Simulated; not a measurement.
# Ti: response to strain

Ti is deformed so: equal xx and yy strain of +2 %. What stress and forces result, by LAPW, PAW and all-electron datasets made for the crystal?

Program: an electronic-structure code. Level of theory: DFT PBEsol, scalar-relativistic. These are calculated values, not measurements.

### 1 The structure to begin with

Symmetry: Im-3m, No. 229, cubic system. Conventional cell: a = 3.282 Å, b = 3.282 Å, c = 3.282 Å, α = 90.00°, β = 90.00°, γ = 90.00°. Around Ti (site symmetry m-3m) lie 8 Ti at 2.84 Å.

Structure file:

```cif
data_structure
_symmetry_space_group_name_H-M 'Im-3m'
_symmetry_Int_Tables_number 229
_cell_length_a 3.2820
_cell_length_b 3.2820
_cell_length_c 3.2820
_cell_angle_alpha 90.000
_cell_angle_beta 90.000
_cell_angle_gamma 90.000
_cell_volume 35.35
loop_
_atom_site_label
_atom_site_type_symbol
_atom_site_symmetry_multiplicity
_atom_site_Wyckoff_symbol
_atom_site_fract_x
_atom_site_fract_y
_atom_site_fract_z
_atom_site_occupancy
Ti1 Ti 2 a 0.00000 0.00000 0.00000 1
```

The file gives the conventional cell by its symmetry; the runs use the cell typed in the input.

### 2 After the deformation

Space group Im-3m before, I4/mmm after.

### 3 Full-potential LAPW

The input, input.yaml:

```yaml
crystal:
  lattice:
    - [-1.67382, 1.67382, 1.641]
    - [1.67382, -1.67382, 1.641]
    - [1.67382, 1.67382, -1.641]
  atoms:
    - { symbol: Ti, position: [0.0, 0.0, 0.0] }
kpoints:
  mp_grid: { grid: [17, 17, 17] }
  band_path:
    path:
      - [0.0, 0.0, 0.0]
      - [0.0, 0.0, 0.5]
      - [-0.5, 0.5, 0.5]
      - [0.0, 0.0, 0.0]
      - [0.4902921953, 0.4902921953, -0.4902921953]
      - [-0.4902921953, 0.5097078047, 0.4902921953]
      - [-0.5, 0.5, 0.5]
      - [0.0, 0.0, 0.5]
      - [0.25, 0.25, 0.25]
    npoints: 5
scf:
  occupations: { method: fermi_dirac, width: 0.08 }
hamiltonian:
  xc: pbesol
  pseudopotentials: { kind: all_electron, lapw: { basis_error: 0.001 } }
output:
  forces: true
  stress: true
  eigenvalues: true
```

Launch:

```bash
$ dft run input.yaml --threads 1 --pin off --max-ram 3072MiB --backend cpu --events-out ev --progress --plain --runs-dir out
```

What it wrote, shortened:

```text
LAPW: plane waves up to 7.614 Å⁻¹, error target 1.0e-3 eV per atom; small_component_spin mean_spin; Ti in spheres of 1.440 Å, 12 of its electrons in bands, Dirac shells []
[...]
Pseudopotentials: kind: all_electron
Pseudopotential: Ti, LAPW, valence charge 12, Koelling and Harmon's equation, gaussian nucleus
Functional definition: PBEsol
[...]
Crystal: 1 atoms, lattice volume = 18.390 Å³
Basis set: ecut = 220.87334460770913 eV, 139 PW (Γ), exchange–correlation at level 2
Bands: 10, of which v1, the nominal top of the filled ones, is band 6 counted from 1 (5 counted from 0)
Symmetry: 16 space group operations
Space group: I4/mmm (ITA 139), of the structure as read, at distance tolerance 2.6e-5 Å
k-points: 405 of 4913
[...]
SCF iter   1: F=—  HF=-23207.618746 eV  |F-HF|=—  |Δ(HF+E_count)|=         —  Δρ=2.33e-2  dr2=7.85e-2  ethr=6.49e-4  ⟨swp⟩=2.8  Hψ=29757  notcnv=0
[...]
SCF iter   6: F=-23207.431461 eV  HF=-23207.431461 eV  |F-HF|=1.00e-8  |Δ(HF+E_count)|=   4.53e-7  Δρ=2.30e-6  dr2=5.26e-10  ethr=4.10e-10  ⟨swp⟩=2.9  Hψ=12775  notcnv=0
[...]
NSCF: frozen V_eff on 41 k-points
SCF converged after 6 iterations
Free energy (F): -23207.431461 eV
[...]
E sigma→0 (E₀):  -23207.404862 eV
Entropy (-TS):   -0.053198 eV (-53.198 meV/atom)
Fermi energy:    12.526537 eV
[...]
--- Forces (eV/Å), atoms counted from 1 ---
  atom   1  Ti     0.00000000     0.00000000     0.00000000
[...]
--- Stress (GPa, compression-positive) ---
       -9.618778       0.000000      -0.000000
        0.000000      -9.618778      -0.000000
       -0.000000      -0.000000     -10.165030
  P = ⅓ Tr σ = -9.8009 GPa (-98.009 kbar)
--- Band table (eV; the first three rows and the last of 405) ---
  k-point 0: bands = ["-43.8496", "-19.8762", "-19.8744", "-19.8744", "6.7101", "13.3746", "13.5071", "13.5071", "15.0361", "15.1908"]
[...]
```

Wall time 17 s (1 thread of Arm Neoverse V1, shared host); peak memory 0.39 GiB.

This run gives: pressure -9.80 GPa; no gap.

### 4 PAW on the default files

The input, input.yaml:

```yaml
crystal:
  lattice:
    - [-1.67382, 1.67382, 1.641]
    - [1.67382, -1.67382, 1.641]
    - [1.67382, 1.67382, -1.641]
  atoms:
    - { symbol: Ti, position: [0.0, 0.0, 0.0] }
kpoints:
  mp_grid: { grid: [17, 17, 17] }
scf:
  occupations: { method: fermi_dirac, width: 0.08 }
hamiltonian:
  xc: pbesol
  pseudopotentials: { kind: paw }
output:
  forces: true
  stress: true
  eigenvalues: true
  efg: { contact_densities: true }
```

Launch:

```bash
$ dft run input.yaml --threads 1 --pin off --max-ram 3072MiB --backend cpu --events-out ev --progress --plain --runs-dir out
```

What it wrote, shortened:

```text
[...]
Pseudopotentials: kind: paw
Pseudopotential: Ti, paw, valence charge 12, recommended cutoff 420 eV (normal)
Functional definition: PBEsol
[...]
Crystal: 1 atoms, lattice volume = 18.390 Å³
Basis set: ecut = 420 eV, 369 PW (Γ), exchange–correlation on 40×40×40 points (8 copies of the dense FFT grid, shifted against one another)
Bands: 10, of which v1, the nominal top of the filled ones, is band 6 counted from 1 (5 counted from 0)
Symmetry: 16 space group operations
Space group: I4/mmm (ITA 139), of the structure as read, at distance tolerance 2.6e-5 Å
k-points: 405 of 4913
[...]
SCF iter   1: F=—  HF=-2473.756718 eV  |F-HF|=—  |Δ(HF+E_count)|=         —  Δρ=4.55e-3  dr2=2.19e-3  ethr=1.77e-3  ⟨swp⟩=4.4  Hψ=21723  notcnv=0
[...]
SCF iter   6: F=-2473.755783 eV  HF=-2473.755783 eV  |F-HF|=7.73e-12  |Δ(HF+E_count)|=   1.02e-9  Δρ=9.04e-7  dr2=8.06e-11  ethr=1.76e-10  ⟨swp⟩=1.3  Hψ=12253  notcnv=0
[...]
SCF converged after 6 iterations
Free energy (F): -2473.755783 eV
[...]
E sigma→0 (E₀):  -2473.729179 eV
Entropy (-TS):   -0.053208 eV (-53.208 meV/atom)
Fermi energy:    12.136197 eV
[...]
--- Forces (eV/Å), atoms counted from 1 ---
  atom   1  Ti    -0.00000000     0.00000000     0.00000000
[...]
--- Stress (GPa, compression-positive) ---
       -9.614206      -0.000000      -0.000000
       -0.000000      -9.614206       0.000000
        0.000000      -0.000000     -10.158389
  P = ⅓ Tr σ = -9.7956 GPa (-97.956 kbar)
--- PAW observables at the nuclei: V_zz in 10²¹ V/m², potentials from the cell's mean, atoms counted from 1 ---
  atom   1  Ti V_zz =    +0.016564   η = 0.0000   by run symmetry: allowed
            electrostatic potential = -2529.929044 V   contact ρ = 56643.647914 e/Å³
--- Band table (eV; the first three rows and the last of 405) ---
  k-point 0: bands = ["-44.2401", "-20.2656", "-20.2637", "-20.2637", "6.3197", "12.9842", "13.1166", "13.1166", "14.6457", "14.8004"]
[...]
```

It took 5.7 s on 1 thread of Arm Neoverse V1, shared host; peak memory 0.38 GiB.

In short: pressure -9.80 GPa; no gap.

### 5 All-electron PAW on datasets made for the crystal

Edit input.yaml of step 4 so:

```diff
@@ -13,3 +13,3 @@
   xc: pbesol
-  pseudopotentials: { kind: paw }
+  pseudopotentials: { kind: all_electron, datasets: crystal }
 output:
```

Launch:

```bash
$ dft run input.yaml --threads 1 --pin off --max-ram 3072MiB --backend cpu --events-out ev --progress --plain --runs-dir out
```

What it wrote, shortened:

```text
[...]
band count auto-derived: 7 (N_el = 4.0; filled up to band 2; 6 by the electrons, moments and atoms)
[...]
Pseudopotentials: kind: all_electron
Pseudopotential: Ti, paw, valence charge 12, recommended cutoff 240 eV (normal), Koelling and Harmon's equation, gaussian nucleus
Functional definition: PBEsol
[...]
Crystal: 1 atoms, lattice volume = 18.390 Å³
Basis set: ecut = 240 eV, 141 PW (Γ), exchange–correlation on 30×30×30 points (8 copies of the dense FFT grid, shifted against one another)
Bands: 7, of which v1, the nominal top of the filled ones, is band 2 counted from 1 (1 counted from 0)
Symmetry: 16 space group operations
Space group: I4/mmm (ITA 139), of the structure as read, at distance tolerance 2.6e-5 Å
k-points: 405 of 4913
[...]
Fermi energy:    12.526525 eV
[...]
  The terms above E_closure are by the made datasets' own strengths, without shells solved beside the bands.
--- Forces (eV/Å), atoms counted from 1 ---
  atom   1  Ti     0.00000000     0.00000000     0.00000000
[...]
--- Stress (GPa, compression-positive) ---
       -9.618491       0.000000      -0.000000
        0.000000      -9.618491      -0.000000
       -0.000000      -0.000000     -10.164723
  P = ⅓ Tr σ = -9.8006 GPa (-98.006 kbar)
  It holds what live shells' own plane waves past their cutoff add
--- PAW observables at the nuclei: V_zz in 10²¹ V/m², potentials from the cell's mean, atoms counted from 1 ---
  atom   1  Ti V_zz =    +0.014643   η = 0.0000   by run symmetry: allowed
            electrostatic potential = -2528.505318 V   contact ρ = 56690.553382 e/Å³
--- Band table (eV; the first three rows and the last of 405) ---
  k-point 0: bands = ["6.7101", "13.3746", "13.5071", "13.5071", "15.0361"]
[...]
```

Wall time 10 s (1 thread of Arm Neoverse V1, shared host); peak memory 0.4 GiB.

In short: pressure -9.80 GPa; no gap.

### 6 Side by side

Stress (GPa, compression positive):

```
          method     xx     yy      zz    yz    xz    xy
            LAPW  -9.62  -9.62  -10.17  0.00  0.00  0.00
             PAW  -9.61  -9.61  -10.16  0.00  0.00  0.00
crystal datasets  -9.62  -9.62  -10.16  0.00  0.00  0.00
```

```
          method  pressure (GPa)  Vzz Ti (10²¹ V/m²)  SCF cycles, all passes
            LAPW           -9.80                   –                       6
             PAW           -9.80                0.02                       6
crystal datasets           -9.80                0.01                       7
```

### 7 What came out

| quantity | value |
| --- | --- |
| pressure | LAPW -9.80, PAW -9.80, crystal datasets -9.80 GPa |
| largest shear or deviatoric stress (LAPW) | 0.36 GPa |

The largest part of the stress beyond the pressure is 0.36 GPa in size, in the zz component. No run of the undeformed cell stands beside it, so the pressure holds what the given cell had before the change. PAW: stress within 0.01 GPa of LAPW. Crystal datasets: stress within 0.01 GPa of LAPW.
